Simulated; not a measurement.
# TlAgTe2: guest atoms put in, part 2 of 4

The task, for TlAgTe2: relax the crystal and test it as a host for Li.

DFT r2SCAN, scalar-relativistic, plane waves, PAW.

**3. The relaxation**

Input file input.yaml:

```yaml
crystal:
  lattice:
    - [-1.96, 1.96, 7.61]
    - [1.96, -1.96, 7.61]
    - [1.96, 1.96, -7.61]
  atoms:
    - { symbol: Tl, position: [0.0, 0.0, 0.0] }
    - { symbol: Ag, position: [0.75, 0.25, 0.5] }
    - { symbol: Te, position: [0.369, 0.369, 0.0] }
    - { symbol: Te, position: [0.631, 0.631, 0.0] }
basis:
  ecutwfc: 500
kpoints:
  mp_grid: { grid: [12, 12, 12] }
hamiltonian:
  xc: r2scan
scf:
  occupations: { method: gaussian, width: 0.1 }
output:
  forces: true
  stress: true
  eigenvalues: true
  write_density: true
  write_potential: true
  elf: true
  volumetric_format: npy
relax:
  adjacent_minimum: "off"
  f_tol: 0.02
  max_steps: 70
  cell: { stress_tol: 0.1 }
```

On the command line:

```bash
> dft run input.yaml --threads 2 --pin off --max-ram 5120MiB --backend cpu --events-out ev --progress --plain --runs-dir out
```

The log of the run:

```text
Warning: RAYON_NUM_THREADS=2 ignored (pool sized by the plan → 2); use --threads N
basis.fft_grid_basis auto: the FFT boxes are laid along the combinations [[1, -1, 0], [0, 1, 0], [1, 0, 1]] of the cell's own vectors, 5.544, 8.099 and 3.920 Å long. The dense box has 45×60×30 points. Along the cell's own vectors, as sized, it would have 60×60×60, 2.67 times as many. Of the 8 symmetry operations that the crystal satisfies within crystal.symmetry.tolerance (time reversal apart; of a slab, those that keep its plane) the dense box along the cell's own vectors carries 8, and the one as laid loses 7 of those. basis.fft_grid_basis: typed keeps the cell's own vectors: state it where this run's energies or levels are differenced outside the engine with another run's, or held beside a run that keeps those vectors. Those combinations have planes normal to reciprocal vector 3, as the cell's own vectors have. Each planar average written beside output.write_density, output.write_potential has a row for each plane of the box: 30. The volumetric files lie along those combinations, not along the cell's own vectors: a cube or XSF file states them, and fields.json those of NumPy files.
Engine: dft, x86_64-unknown-linux-gnu
Pseudopotentials: kind: paw
Pseudopotential: Tl, paw, valence charge 13, recommended cutoff 500 eV (meta_gga), Tl.paw
Pseudopotential: Ag, paw, valence charge 19, recommended cutoff 500 eV (meta_gga), Ag.paw
Pseudopotential: Te, paw, valence charge 16, recommended cutoff 500 eV (meta_gga), Te.paw
Functional definition: r2SCAN
  parameter k0 = 0.174
  parameter k1 = 0.065
  parameter a1 = 4.9479
  exchange = r2scan_x(k0 = k0, k1 = k1, a1 = a1)
  correlation = r2scan_c
Crystal: 4 atoms, lattice volume = 116.938 Å³
Basis set: ecut = 500 eV, 2963 PW (Γ), FFT grids on a1−a2, a2, a1+a3, exchange–correlation on 180×240×120 points (64 copies of the dense FFT grid, shifted against one another)
Bands: 39, of which v1, the nominal top of the filled ones, is band 32 counted from 1 (31 counted from 0)
Symmetry: 8 space group operations
Space group: I-4m2 (ITA 119), of the structure as read, at distance tolerance 4.9e-5 Å
k-points: 163 of 1728 (time reversal used)
Non-local potential: Tl, projectors of the file, l = 0: 2, l = 1: 2, l = 2: 2, l = 3: 1
Non-local potential: Ag, projectors of the file, l = 0: 3, l = 1: 2, l = 2: 2, l = 3: 1
Non-local potential: Te, projectors of the file, l = 0: 2, l = 1: 2, l = 2: 2, l = 3: 2
PAW form: soft (Blöchl's): semilocal exchange-correlation on the pseudo side does not see the compensation charge
PAW frozen core: Tl, regenerated for the run's functional (the file was generated under x = pbe(κ = 0.804, μ = 0.2195149727645171), c = pbe(β = 0.06672455060314922))
PAW frozen core: Ag, regenerated for the run's functional (the file was generated under x = pbe(κ = 0.804, μ = 0.2195149727645171), c = pbe(β = 0.06672455060314922))
PAW frozen core: Te, regenerated for the run's functional (the file was generated under x = pbe(κ = 0.804, μ = 0.2195149727645171), c = pbe(β = 0.06672455060314922))
PAW one-centre angular grid: Tl, 590 points (default); XC on 160 Gauss nodes
PAW one-centre angular grid: Ag, 590 points (default); XC on 160 Gauss nodes
PAW one-centre angular grid: Te, 590 points (default); XC on 160 Gauss nodes
Initial density: superposition of atomic densities (neutral atoms: chi_scale 0, normalization atom), corrected by the library's trained network
Initial wavefunctions: pseudopotential atomic-orbital guess
Functional: x = r2scan, c = r2scan; τ floored in thin density (d = 2e-4 eV/Å³)
SCF iter   1: F=—  HF=-33052.126833 eV  |F-HF|=—  |Δ(HF+E_count)|=         —  Δρ=6.58e-3  dr2=5.24e-2  dr2_τ=7.24e-3  ethr=1.77e-3  ⟨swp⟩=6.4  Hψ=25771  notcnv=0  defer=37
preconditioner: auto → LDOS  [metal: Δε(μ)=0.006 eV  Ē_g=11.219 eV  σ=0.100 eV  W_gap=0.04  n_scr=32 (ndim 8)  ℏωp=20.6 eV  f_vac=0.018  D(μ)=3.06/eV (n_scr^D=20)  β→1.0]
SCF iter   2: F=—  HF=-33052.135907 eV  |F-HF|=—  |Δ(HF+E_count)|=   9.07e-3  Δρ=3.12e-3  dr2=1.35e-2  dr2_τ=1.56e-3  ethr=8.19e-5  ⟨swp⟩=2.0  Hψ=11423  notcnv=0  defer=306
SCF iter   3: F=—  HF=-33052.131518 eV  |F-HF|=—  |Δ(HF+E_count)|=   4.39e-3  Δρ=8.63e-4  dr2=1.13e-3  dr2_τ=1.11e-4  ethr=2.11e-5  ⟨swp⟩=2.0  Hψ=8758  notcnv=0  defer=306
SCF iter   4: F=—  HF=-33052.131402 eV  |F-HF|=—  |Δ(HF+E_count)|=   1.16e-4  Δρ=1.66e-4  dr2=4.64e-5  dr2_τ=1.08e-6  ethr=1.76e-6  ⟨swp⟩=2.0  Hψ=8886  notcnv=0  defer=306
SCF iter   5: F=—  HF=-33052.131449 eV  |F-HF|=—  |Δ(HF+E_count)|=   4.66e-5  Δρ=3.84e-5  dr2=1.93e-6  dr2_τ=4.59e-8  ethr=7.24e-8  ⟨swp⟩=3.0  Hψ=10743  notcnv=0  defer=306
SCF iter   6: F=—  HF=-33052.131448 eV  |F-HF|=—  |Δ(HF+E_count)|=   3.39e-7  Δρ=1.10e-5  dr2=1.55e-7  dr2_τ=8.04e-9  ethr=3.01e-9  ⟨swp⟩=2.0  Hψ=10614  notcnv=0  defer=306
SCF iter   7: F=-33052.131448 eV  HF=-33052.131448 eV  |F-HF|=7.25e-9  |Δ(HF+E_count)|=   5.59e-8  Δρ=4.10e-6  dr2=1.98e-8  dr2_τ=8.73e-10  ethr=1.56e-10  ⟨swp⟩=14.6  Hψ=48887  notcnv=0
SCF 1 converged in 7 iterations: F = -33052.131448 eV  dr2 = 1.98e-8
relax step   1: F+E_penalty+E_count = -33052.13144849 eV  Δ(F+E_penalty+E_count) = +0.000e0 eV  max|allowed force component| = 2.687e-1 eV/Å  Δτ_max = 0.0000 Å  P = +2.729 GPa  Ω = 116.938 Å³  (7 SCF iters, dr2 threshold 1.00e-7 eV, accepted)
Crystal: 4 atoms, lattice volume = 123.272 Å³
Basis set: ecut = 500 eV, 3133 PW (Γ), FFT grids on a1−a2, a2, a1+a3, exchange–correlation on 180×240×120 points (64 copies of the dense FFT grid, shifted against one another)
Initial density: handed on by an earlier stage of this run
Initial wavefunctions: those handed on with the density
iter 1 solved again at ethr=9.01e-5 eV; its pass at ethr=3.10e-3 eV (dr2=5.76e-2 eV) is discarded
SCF iter   1: F=—  HF=-33052.028661 eV  |F-HF|=—  |Δ(HF+E_count)|=         —  Δρ=5.83e-3  dr2=5.86e-2  dr2_τ=1.61e-1  ethr=9.01e-5  ⟨swp⟩=2.2  Hψ=35047  notcnv=0
preconditioner: auto → LDOS  [metal: Δε(μ)=0.008 eV  Ē_g=10.888 eV  σ=0.100 eV  W_gap=0.05  n_scr=34 (ndim 8)  ℏωp=20.1 eV  f_vac=0.028  D(μ)=2.44/eV (n_scr^D=12)  β→1.0]
SCF iter   2: F=—  HF=-33052.253595 eV  |F-HF|=—  |Δ(HF+E_count)|=   2.25e-1  Δρ=4.57e-3  dr2=1.83e-2  dr2_τ=1.48e-3  ethr=9.01e-5  ⟨swp⟩=2.0  Hψ=12716  notcnv=0
SCF iter   3: F=—  HF=-33052.248907 eV  |F-HF|=—  |Δ(HF+E_count)|=   4.69e-3  Δρ=9.02e-4  dr2=1.44e-3  dr2_τ=4.30e-5  ethr=2.87e-5  ⟨swp⟩=2.0  Hψ=12808  notcnv=0
SCF iter   4: F=—  HF=-33052.248830 eV  |F-HF|=—  |Δ(HF+E_count)|=   7.66e-5  Δρ=2.28e-4  dr2=1.50e-4  dr2_τ=4.46e-6  ethr=2.25e-6  ⟨swp⟩=2.0  Hψ=7685  notcnv=0
SCF iter   5: F=—  HF=-33052.248861 eV  |F-HF|=—  |Δ(HF+E_count)|=   3.04e-5  Δρ=1.44e-4  dr2=3.01e-5  dr2_τ=1.49e-6  ethr=2.35e-7  ⟨swp⟩=2.0  Hψ=10615  notcnv=0
SCF iter   6: F=—  HF=-33052.248852 eV  |F-HF|=—  |Δ(HF+E_count)|=   8.37e-6  Δρ=2.55e-5  dr2=4.53e-7  dr2_τ=5.36e-8  ethr=4.70e-8  ⟨swp⟩=2.0  Hψ=10597  notcnv=0
SCF iter   7: F=-33052.248853 eV  HF=-33052.248853 eV  |F-HF|=4.92e-9  |Δ(HF+E_count)|=   4.82e-7  Δρ=5.17e-6  dr2=4.27e-8  dr2_τ=1.22e-9  ethr=6.25e-10  ⟨swp⟩=13.9  Hψ=48781  notcnv=0
SCF 2 converged in 7 iterations: F = -33052.248853 eV  dr2 = 4.27e-8
relax step   2: F+E_penalty+E_count = -33052.24885283 eV  Δ(F+E_penalty+E_count) = -1.174e-1 eV  max|allowed force component| = 5.351e-2 eV/Å  Δτ_max = 0.0110 Å  P = -0.249 GPa  Ω = 123.272 Å³  energy of the carried Pulay correction = -9.428e-4 eV  (7 SCF iters, dr2 threshold 4.00e-7 eV, accepted)
Crystal: 4 atoms, lattice volume = 122.992 Å³
Basis set: ecut = 500 eV, 3075 PW (Γ), FFT grids on a1−a2, a2, a1+a3, exchange–correlation on 180×240×120 points (64 copies of the dense FFT grid, shifted against one another)
iter 1 solved again at ethr=8.25e-6 eV; its pass at ethr=3.10e-3 eV (dr2=5.28e-3 eV) is discarded
SCF iter   1: F=—  HF=-33052.129117 eV  |F-HF|=—  |Δ(HF+E_count)|=         —  Δρ=2.04e-3  dr2=5.37e-3  dr2_τ=1.38e-1  ethr=8.25e-6  ⟨swp⟩=2.2  Hψ=38057  notcnv=0
preconditioner: auto → LDOS  [metal: Δε(μ)=0.003 eV  Ē_g=10.848 eV  σ=0.100 eV  W_gap=0.02  n_scr=34 (ndim 8)  ℏωp=20.1 eV  f_vac=0.021  D(μ)=2.20/eV (n_scr^D=12)  β→1.0]
SCF iter   2: F=—  HF=-33052.310644 eV  |F-HF|=—  |Δ(HF+E_count)|=   1.82e-1  Δρ=1.76e-3  dr2=3.91e-3  dr2_τ=1.48e-4  ethr=8.25e-6  ⟨swp⟩=3.0  Hψ=13434  notcnv=0
SCF iter   3: F=—  HF=-33052.310185 eV  |F-HF|=—  |Δ(HF+E_count)|=   4.59e-4  Δρ=6.62e-4  dr2=4.26e-4  dr2_τ=1.31e-5  ethr=6.12e-6  ⟨swp⟩=2.0  Hψ=10842  notcnv=0
SCF iter   4: F=—  HF=-33052.310334 eV  |F-HF|=—  |Δ(HF+E_count)|=   1.49e-4  Δρ=1.98e-4  dr2=6.14e-5  dr2_τ=2.79e-6  ethr=6.65e-7  ⟨swp⟩=2.1  Hψ=10086  notcnv=0
SCF iter   5: F=—  HF=-33052.310381 eV  |F-HF|=—  |Δ(HF+E_count)|=   4.74e-5  Δρ=6.83e-5  dr2=3.55e-6  dr2_τ=2.71e-7  ethr=9.60e-8  ⟨swp⟩=2.0  Hψ=11402  notcnv=0
SCF iter   6: F=—  HF=-33052.310383 eV  |F-HF|=—  |Δ(HF+E_count)|=   1.12e-6  Δρ=2.57e-5  dr2=5.88e-7  dr2_τ=5.45e-8  ethr=5.55e-9  ⟨swp⟩=2.0  Hψ=9261  notcnv=0
SCF iter   7: F=-33052.310383 eV  HF=-33052.310383 eV  |F-HF|=9.65e-9  |Δ(HF+E_count)|=   1.87e-7  Δρ=3.35e-6  dr2=1.25e-8  dr2_τ=9.98e-10  ethr=6.25e-10  ⟨swp⟩=11.6  Hψ=46752  notcnv=0
SCF 3 converged in 7 iterations: F = -33052.310383 eV  dr2 = 1.25e-8
relax step   3: F+E_penalty+E_count = -33052.31038281 eV  Δ(F+E_penalty+E_count) = -6.153e-2 eV  max|allowed force component| = 5.267e-3 eV/Å  Δτ_max = 0.0214 Å  P = -0.400 GPa  Ω = 122.992 Å³  energy of the carried Pulay correction = -9.023e-4 eV  (7 SCF iters, dr2 threshold 4.00e-7 eV, accepted)
[... 11 lines left out ...]
relax step   4: F+E_penalty+E_count = -33052.33656483 eV  Δ(F+E_penalty+E_count) = -2.618e-2 eV  max|allowed force component| = 1.925e-2 eV/Å  Δτ_max = 0.0078 Å  P = +0.042 GPa  Ω = 120.868 Å³  energy of the carried Pulay correction = -5.909e-4 eV  (7 SCF iters, dr2 threshold 4.00e-7 eV, accepted)
[... 11 lines left out ...]
relax step   5: F+E_penalty+E_count = -33052.34665531 eV  Δ(F+E_penalty+E_count) = -1.009e-2 eV  max|allowed force component| = 2.132e-2 eV/Å  Δτ_max = 0.0134 Å  P = +0.225 GPa  Ω = 119.984 Å³  energy of the carried Pulay correction = -4.596e-4 eV  (6 SCF iters, dr2 threshold 3.59e-7 eV, accepted)
[... 12 lines left out ...]
relax step   6: F+E_penalty+E_count = -33052.35583069 eV  Δ(F+E_penalty+E_count) = -9.175e-3 eV  max|allowed force component| = 1.190e-2 eV/Å  Δτ_max = 0.0264 Å  P = +0.154 GPa  Ω = 119.529 Å³  energy of the carried Pulay correction = -3.917e-4 eV  (7 SCF iters, dr2 threshold 4.00e-7 eV, accepted)
[... 12 lines left out ...]
relax step   7: F+E_penalty+E_count = -33052.35600457 eV  Δ(F+E_penalty+E_count) = -1.739e-4 eV  max|allowed force component| = 2.078e-3 eV/Å  Δτ_max = 0.0039 Å  P = +0.052 GPa  Ω = 119.982 Å³  energy of the carried Pulay correction = -4.594e-4 eV  (7 SCF iters, dr2 threshold 7.17e-8 eV, accepted)
[... 12 lines left out ...]
relax step   8: F+E_penalty+E_count = -33052.35576350 eV  Δ(F+E_penalty+E_count) = +2.411e-4 eV  max|allowed force component| = 3.754e-2 eV/Å  Δτ_max = 0.0022 Å  P = -0.104 GPa  Ω = 120.165 Å³  energy of the carried Pulay correction = -4.866e-4 eV  (7 SCF iters, dr2 threshold 2.70e-8 eV, rejected (line search))
[... 12 lines left out ...]
relax step   9: F+E_penalty+E_count = -33052.35609768 eV  Δ(F+E_penalty+E_count) = -9.311e-5 eV  max|allowed force component| = 9.208e-4 eV/Å  Δτ_max = 0.0021 Å  P = +0.001 GPa  Ω = 120.086 Å³  energy of the carried Pulay correction = -4.748e-4 eV  (8 SCF iters, accepted)
Basis set: ecut = 500 eV, 3069 PW (Γ), FFT grids on a1−a2, a2, a1+a3, exchange–correlation on 160×288×108 points (64 copies of the dense FFT grid, shifted against one another)
Initial wavefunctions: pseudopotential atomic-orbital guess (no wavefunctions were taken with the density)
iter 1 solved again at ethr=2.07e-7 eV; its pass at ethr=3.10e-3 eV (dr2=1.32e-4 eV) is discarded
SCF iter   1: F=—  HF=-33052.359460 eV  |F-HF|=—  |Δ(HF+E_count)|=         —  Δρ=4.68e-4  dr2=1.97e-5  dr2_τ=1.15e-4  ethr=2.07e-7  ⟨swp⟩=4.0  Hψ=42402  notcnv=0
preconditioner: auto → Kerker (q_TF=auto, 2.457 Å⁻¹)  [metal: Δε(μ)=0.010 eV  Ē_g=10.829 eV  σ=0.100 eV  W_gap=0.06  n_scr=30 (ndim 8)  ℏωp=20.3 eV  f_vac=0.008  D(μ)=1.54/eV (n_scr^D=4)]
SCF iter   2: F=—  HF=-33052.360319 eV  |F-HF|=—  |Δ(HF+E_count)|=   8.59e-4  Δρ=2.40e-4  dr2=5.13e-6  dr2_τ=2.00e-5  ethr=3.08e-8  ⟨swp⟩=2.0  Hψ=11321  notcnv=0
SCF iter   3: F=—  HF=-33052.360652 eV  |F-HF|=—  |Δ(HF+E_count)|=   3.32e-4  Δρ=1.60e-5  dr2=1.31e-7  dr2_τ=5.72e-8  ethr=8.01e-9  ⟨swp⟩=2.0  Hψ=11393  notcnv=0
SCF iter   4: F=—  HF=-33052.360652 eV  |F-HF|=—  |Δ(HF+E_count)|=   5.17e-7  Δρ=4.50e-6  dr2=2.12e-8  dr2_τ=2.09e-9  ethr=2.05e-10  ⟨swp⟩=2.0  Hψ=11390  notcnv=0
SCF iter   5: F=—  HF=-33052.360652 eV  |F-HF|=—  |Δ(HF+E_count)|=   1.70e-8  Δρ=8.76e-7  dr2=5.18e-9  dr2_τ=1.51e-10  ethr=3.31e-11  ⟨swp⟩=2.0  Hψ=11390  notcnv=0
SCF iter   6: F=—  HF=-33052.360652 eV  |F-HF|=—  |Δ(HF+E_count)|=  1.89e-10  Δρ=4.79e-7  dr2=1.68e-9  dr2_τ=1.66e-11  ethr=8.10e-12  ⟨swp⟩=2.0  Hψ=6973  notcnv=0
SCF iter   7: F=—  HF=-33052.360652 eV  |F-HF|=—  |Δ(HF+E_count)|=  2.91e-11  Δρ=1.95e-7  dr2=2.32e-10  dr2_τ=6.87e-12  ethr=2.62e-12  ⟨swp⟩=2.0  Hψ=7601  notcnv=0
SCF iter   8: F=-33052.360652 eV  HF=-33052.360652 eV  |F-HF|=1.46e-11  |Δ(HF+E_count)|=  2.18e-11  Δρ=7.19e-8  dr2=9.81e-12  dr2_τ=3.10e-13  ethr=1.00e-12  ⟨swp⟩=6.9  Hψ=27969  notcnv=0
SCF 10 converged in 8 iterations: F = -33052.360652 eV  dr2 = 9.81e-12
relax step  10: F+E_penalty+E_count = -33052.36065210 eV  Δ(F+E_penalty+E_count) = -4.554e-3 eV  max|allowed force component| = 7.540e-4 eV/Å  Δτ_max = 0.0000 Å  P = +0.024 GPa  Ω = 120.086 Å³  stress off target by 9.65e-2 GPa  SCF on the basis re-selected at this cell (its energy is not comparable with the rows above)  (8 SCF iters)
basis re-selected at this cell: Δ(F+E_penalty+E_count) = -4.554e-3 eV, ΔP = +0.023 GPa vs the last step (what re-selecting the basis moved, of the pressure what is left beyond the Pulay correction that the steps carried, after the strain that the cell walked since its last selection, with what the two solves' SCF thresholds leave and, on support functions, any second-order correction that the steps lacked; it is no measure of the basis error at this ecutwfc). The dense FFT grid was sized anew with the basis: this SCF ran on 40×72×27 points, the steps before it on 45×60×30, so part of this shift can come from that change (see relax.cell in the input reference). This SCF's stress stands 9.65e-2 GPa from its target on what of the cell is left free (relax.cell.stress_tol is 1.00e-1 GPa) and its largest allowed force component is 7.54e-4 eV/Å (relax.f_tol is 2.00e-2 eV/Å): within both
SCF converged after 8 iterations
Free energy (F): -33052.360652 eV
Harris-Foulkes:  -33052.360652 eV  (|F-HF|=1.46e-11)
Internal energy: -33052.352936 eV  (E = F + TS)
E sigma→0 (E₀):  -33052.356794 eV
Entropy (-TS):   -0.007716 eV (-1.929 meV/atom)
Fermi energy:    9.353772 eV
--- Per-component energies (eV) ---
  E_band       = -927.186704
  E_kinetic    = 1220.036996
  E_local      = -6956.480938  (includes V_loc(G=0)·N_el)
  E_nonlocal   = -220.460174
  E_hartree    = 3557.332516
  E_xc         = -626.341278
  E_vxc        = -641.373630  (∫ρ·V_xc dr)
  E_paw        = -23486.155023  (= ΣΔE_a)
  E_vpaw       = -1488.243424  (= ΣTr[D̂ρ^β])
  E_aug_tail   = 0.000004  (compensation charges beyond the density's cutoff)
  E_vtau       = 44.669226  (kinetic-family band-sum trace: ∫τ·v_τ [+ j·A + Jᵃ·Aᵃ] dr)
  E_ewald      = -6541.385200
  E_core_change = 1.100161  (= ΣΔE_core)
  E_smearing   = -0.007716  (= −TS)
  E_closure    = 0.000000  (closes the sum)
  Σ components = -33052.360652   (vs F -33052.360652, Δ=0.00e0)
--- Forces (eV/Å), atoms counted from 1 ---
  atom   1  Tl    -0.00000000    -0.00000000    -0.00000000
  atom   2  Ag     0.00000000    -0.00000000    -0.00000000
  atom   3  Te    -0.00000000     0.00000000     0.00075397
  atom   4  Te     0.00000000     0.00000000    -0.00075397
  max |Σ_I F_I| component: 2.81e-17 eV/Å
--- Stress (GPa, compression-positive) ---
       -0.012929       0.000000       0.000000
        0.000000      -0.012929      -0.000000
        0.000000       0.000000       0.096541
  P = ⅓ Tr σ = 0.0236 GPa (0.236 kbar)
--- Band table (eV; the first three rows and the last of 163) ---
  k-point 0: bands = ["-84.8940", "-47.5870", "-47.4943", "-47.4943", "-28.3390", "-28.3387", "-28.3226", "-28.3226", "-28.2817", "-28.2817", "-28.2467", "-28.2467", "-28.2420", "-28.2418", "-3.1646", "-2.8162", "-2.7169", "-2.5923", "-2.4379", "-2.4379", "-2.4149", "1.7896", "4.3857", "4.7086", "4.8103", "4.8103", "5.4286", "6.4835", "6.7006", "9.7371", "9.7371", "10.1494", "10.1494", "13.5182", "13.8839", "15.4166", "15.5853", "15.7283", "15.7283"]
  k-point 1: bands = ["-84.8940", "-47.5869", "-47.4947", "-47.4947", "-28.3373", "-28.3370", "-28.3231", "-28.3231", "-28.2820", "-28.2819", "-28.2469", "-28.2469", "-28.2414", "-28.2412", "-3.0507", "-2.7848", "-2.7061", "-2.5715", "-2.4467", "-2.4299", "-2.3550", "1.9241", "4.4177", "4.6836", "4.7976", "4.8419", "5.3937", "6.3998", "6.8702", "9.1646", "9.3246", "9.6354", "9.9506", "13.3345", "13.8983", "14.9954", "15.7685", "16.2632", "16.2646"]
  k-point 2: bands = ["-84.8939", "-47.5868", "-47.4955", "-47.4955", "-28.3326", "-28.3324", "-28.3246", "-28.3246", "-28.2828", "-28.2825", "-28.2476", "-28.2476", "-28.2396", "-28.2394", "-2.7520", "-2.6968", "-2.6832", "-2.5246", "-2.4711", "-2.4365", "-2.1108", "2.3145", "4.4916", "4.5851", "4.8191", "4.9351", "5.2938", "6.1991", "7.2674", "8.1030", "8.5005", "8.6700", "9.6222", "12.3944", "13.6810", "13.7700", "15.8095", "16.3540", "16.6219"]
  k-point 162: bands = ["-84.8940", "-47.5870", "-47.4944", "-47.4944", "-28.3390", "-28.3387", "-28.3226", "-28.3226", "-28.2817", "-28.2817", "-28.2467", "-28.2467", "-28.2419", "-28.2419", "-2.9754", "-2.9494", "-2.8161", "-2.5852", "-2.4379", "-2.4379", "-2.4149", "2.0450", "4.4846", "4.6855", "4.8126", "4.8126", "4.9394", "5.4286", "8.6264", "9.5278", "9.5278", "10.4314", "10.4314", "11.6760", "15.1737", "15.3132", "15.3132", "15.3148", "15.7499"]
--- Relaxed structure (9 steps of the walk, 8 accepted, 1 SCFs on fresh bases) ---
  F+E_penalty+E_count = -33052.36065210 eV   max|allowed force component| = 7.540e-4 eV/Å   (the final SCF, on the basis selected at the relaxed cell)
  cell:  # Å, volume = 120.0858 Å³
    - [-1.8007965967590043, 1.8007965967590043, 9.257682276112748]
    - [1.8007965967590043, -1.8007965967590043, 9.257682276112748]
    - [1.8007965967590043, 1.8007965967590043, -9.257682276112748]
  atoms:
    - { symbol: Tl, position: [-1.7096486294120958e-19, -1.709648629412107e-19, -1.0689801688294109e-33] }
    - { symbol: Ag, position: [0.75, 0.25, 0.5] }
    - { symbol: Te, position: [0.36530386702738743, 0.36530386702738743, 3.859017921436759e-33] }
    - { symbol: Te, position: [0.6346961329726127, 0.6346961329726127, 1.5723949702257158e-33] }
```

Run time: 3.8 min. Hardware: 2 threads of AMD EPYC 9R45 (Zen 5), shared host; peak memory 1.3 GiB.

Step by step:

| step | E - E(step 1) (eV/cell) | largest force component (eV/Å) | pressure (GPa) | volume (Å³) |
| --- | --- | --- | --- | --- |
| 1 | 0.0000 | 0.2687 | 2.73 | 116.94 |
| 2 | -0.1174 | 0.0535 | -0.25 | 123.27 |
| 3 | -0.1789 | 0.0053 | -0.40 | 122.99 |
| 4 | -0.2051 | 0.0193 | 0.04 | 120.87 |
| 5 | -0.2152 | 0.0213 | 0.22 | 119.98 |
| 6 | -0.2244 | 0.0119 | 0.15 | 119.53 |
| 7 | -0.2246 | 0.0021 | 0.05 | 119.98 |
| 8 | -0.2243 | 0.0375 | -0.10 | 120.17 |
| 9 | -0.2246 | 0.0009 | 0.00 | 120.09 |
| 10 | -0.2292 | 0.0008 | 0.02 | 120.09 |

Step 1 is the start. Step 10 repeats the geometry before it on a plane-wave basis chosen anew for that cell, so its energy need not be comparable with the rows above. Step 8 was tried and not accepted.

Lengths and angles in the start's conventional setting:

|  | before | after | change |
| --- | --- | --- | --- |
| a (Å) | 3.920 | 3.602 | -8.1 % |
| b (Å) | 3.920 | 3.602 | -8.1 % |
| c (Å) | 15.220 | 18.515 | +21.7 % |
| volume (Å³/atom) | 29.23 | 30.02 | +2.7 % |
| shortest distance (Å) | 2.669 | 2.793 | +4.7 % |
| space group (0.01 Å) | I-4m2 | I-4m2 | same |

Forces and stress were held to the start's 8 operations: a distortion of lower symmetry was not tested.

Axes a, b and c in the maps are those of this run's conventional cell (a, b, c = 3.602, 3.602, 18.515 Å).

Density in a lattice plane of the grid's cell (edges 3.60 and 18.52 Å, at 0.000 of the third edge), which holds Tl and Ag and Te.

Values in e/Å³, 12 rows by 6 columns:
```
 0.09  0.07  0.06  0.07  0.06  0.07
 0.03  0.05  0.11  0.16  0.11  0.05
 0.08  0.25  5.82 20.05  5.82  0.25
 4.10  0.97  0.29  0.16  0.29  0.98
 0.68  0.44  0.15  0.07  0.15  0.44
 0.03  0.03  0.06  0.07  0.06  0.03
 0.68  0.44  0.15  0.07  0.15  0.44
 4.10  0.95  0.23  0.09  0.23  0.94
 0.08  0.06  0.03  0.02  0.03  0.06
 0.03  0.04  0.07  0.09  0.07  0.04
 0.09  0.07  0.07  0.07  0.07  0.07
 9.09  3.01  0.30  0.07  0.30  3.01
```
Columns run along the first of these edges and rows up along the second, over one cell in 6 and 12 even steps from the bottom left corner. Atoms in the plane (fractional): Tl at (0.00, 0.00), Ag at (0.50, 0.75), Te at (0.00, 0.37), Te at (0.00, 0.63).

ELF in the same plane.

Ten even steps from '0' (0.02) to '9' (0.85):
```
441014
001110
001210
012321
116961
752325
036263
357165
751015
000000
751015
357275
037373
774047
100000
000000
002320
001210
441014
124042
```
Columns run along the first of these edges and rows up along the second, over one cell in 6 and 20 even steps from the bottom left corner. Atoms in the plane (fractional): Tl at (0.00, 0.00), Ag at (0.50, 0.75), Te at (0.00, 0.37), Te at (0.00, 0.63).

Both are smooth fields of the valence electrons: close to the nuclei they are not physical.

The highest ELF values outside the cores: 0.75 beside Te, off the lines to its neighbours, 1.3 Å from Te.

(Part 2 of 4 ends here.)
